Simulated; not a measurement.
**Ti2O3: how settings move the results**

An exercise on one series of results from a longer session: the logs are not shown, and one member is left open.

Computed with an electronic-structure code (DFT PBE, scalar-relativistic, plane waves, PAW for the base; runs at other levels say so in their headings and inputs, unless a step's input says otherwise).

## The starting structure

Symmetry: R-3c, No. 167, trigonal system. Conventional cell: a = 5.149 Å, b = 5.149 Å, c = 13.642 Å, α = 90.00°, β = 90.00°, γ = 120.00°. Ti (site symmetry 3) is surrounded by 6 O at 2.01 to 2.08 Å. O (site symmetry 2) has 4 Ti at 2.01 to 2.08 Å as nearest neighbours.

Structure file:

```
Ti O
1.0
     2.57450    1.48639    4.54733
    -2.57450    1.48639    4.54733
     0.00000   -2.97278    4.54733
Ti O
4 6
Direct
  0.84500 0.84500 0.84500
  0.65500 0.65500 0.65500
  0.15500 0.15500 0.15500
  0.34500 0.34500 0.34500
  0.06700 0.43300 0.75000
  0.75000 0.06700 0.43300
  0.43300 0.75000 0.06700
  0.93300 0.56700 0.25000
  0.25000 0.93300 0.56700
  0.56700 0.25000 0.93300
```

The structure comes from the Crystallography Open Database; it is used as listed.

The first run:

input.yaml

```yaml
crystal:
  lattice:
    - [2.5745011249, 1.4863889175, 4.54733]
    - [-2.5745011249, 1.4863889175, 4.54733]
    - [0.0, -2.972777835, 4.54733]
  atoms:
    - { symbol: Ti, position: [0.845, 0.845, 0.845], spin: 1.0 }
    - { symbol: Ti, position: [0.655, 0.655, 0.655], spin: 1.0 }
    - { symbol: Ti, position: [0.155, 0.155, 0.155], spin: 1.0 }
    - { symbol: Ti, position: [0.345, 0.345, 0.345], spin: 1.0 }
    - { symbol: O, position: [0.067, 0.433, 0.75] }
    - { symbol: O, position: [0.75, 0.067, 0.433] }
    - { symbol: O, position: [0.433, 0.75, 0.067] }
    - { symbol: O, position: [0.933, 0.567, 0.25] }
    - { symbol: O, position: [0.25, 0.933, 0.567] }
    - { symbol: O, position: [0.567, 0.25, 0.933] }
basis:
  ecutwfc: 420
kpoints:
  mp_grid: { grid: [6, 6, 6] }
hamiltonian:
  xc: pbe
scf:
  occupations: { method: gaussian, width: 0.1 }
output:
  forces: true
  stress: true
  eigenvalues: true
  populations: true
magnetization:
  spin_polarized: true
```

Command:

```bash
> dft run input.yaml --threads 2 --pin off --max-ram 5120MiB --backend cpu --events-out ev --progress --plain --runs-dir out
```

Steps of the session up to this table: A first look at the start; Base run on a denser mesh; Functional set to LDA; Functional set to PBEsol; Functional set to r2SCAN.

One table of the session follows, with a row left open; its other results are not shown here.

It belongs to the step «The sweep of the functional side by side». 

```
functional  pressure (GPa)  largest force (eV/Å)
       PBE             1.1                 0.205
       LDA           -12.9                 0.370
    PBEsol               ?                     ?
    r2SCAN            -3.4                 0.204
```

Q: Estimate the row for PBEsol from the others.

The run gave: pressure (GPa): -6.5; largest force (eV/Å): 0.299. In the column «pressure (GPa)» it lies between LDA (-12.9) and r2SCAN (-3.4).

To keep in mind: Spin polarisation is off in the runs that give these values; a magnetic solution could lie lower. Warnings in the runs' records: seeded moment not kept.

Wall time of the runs with 10 atoms in the input, where recorded: LDA single point, 32 s; PBEsol single point, 47 s; PBE single point (4 runs), 22 s to 3.1 min each; r2SCAN single point, 85 s. They ran on 2 threads of Intel Xeon at 2.7 GHz. This isn't a like-for-like benchmark. The hosts were shared, and the program was a development build.
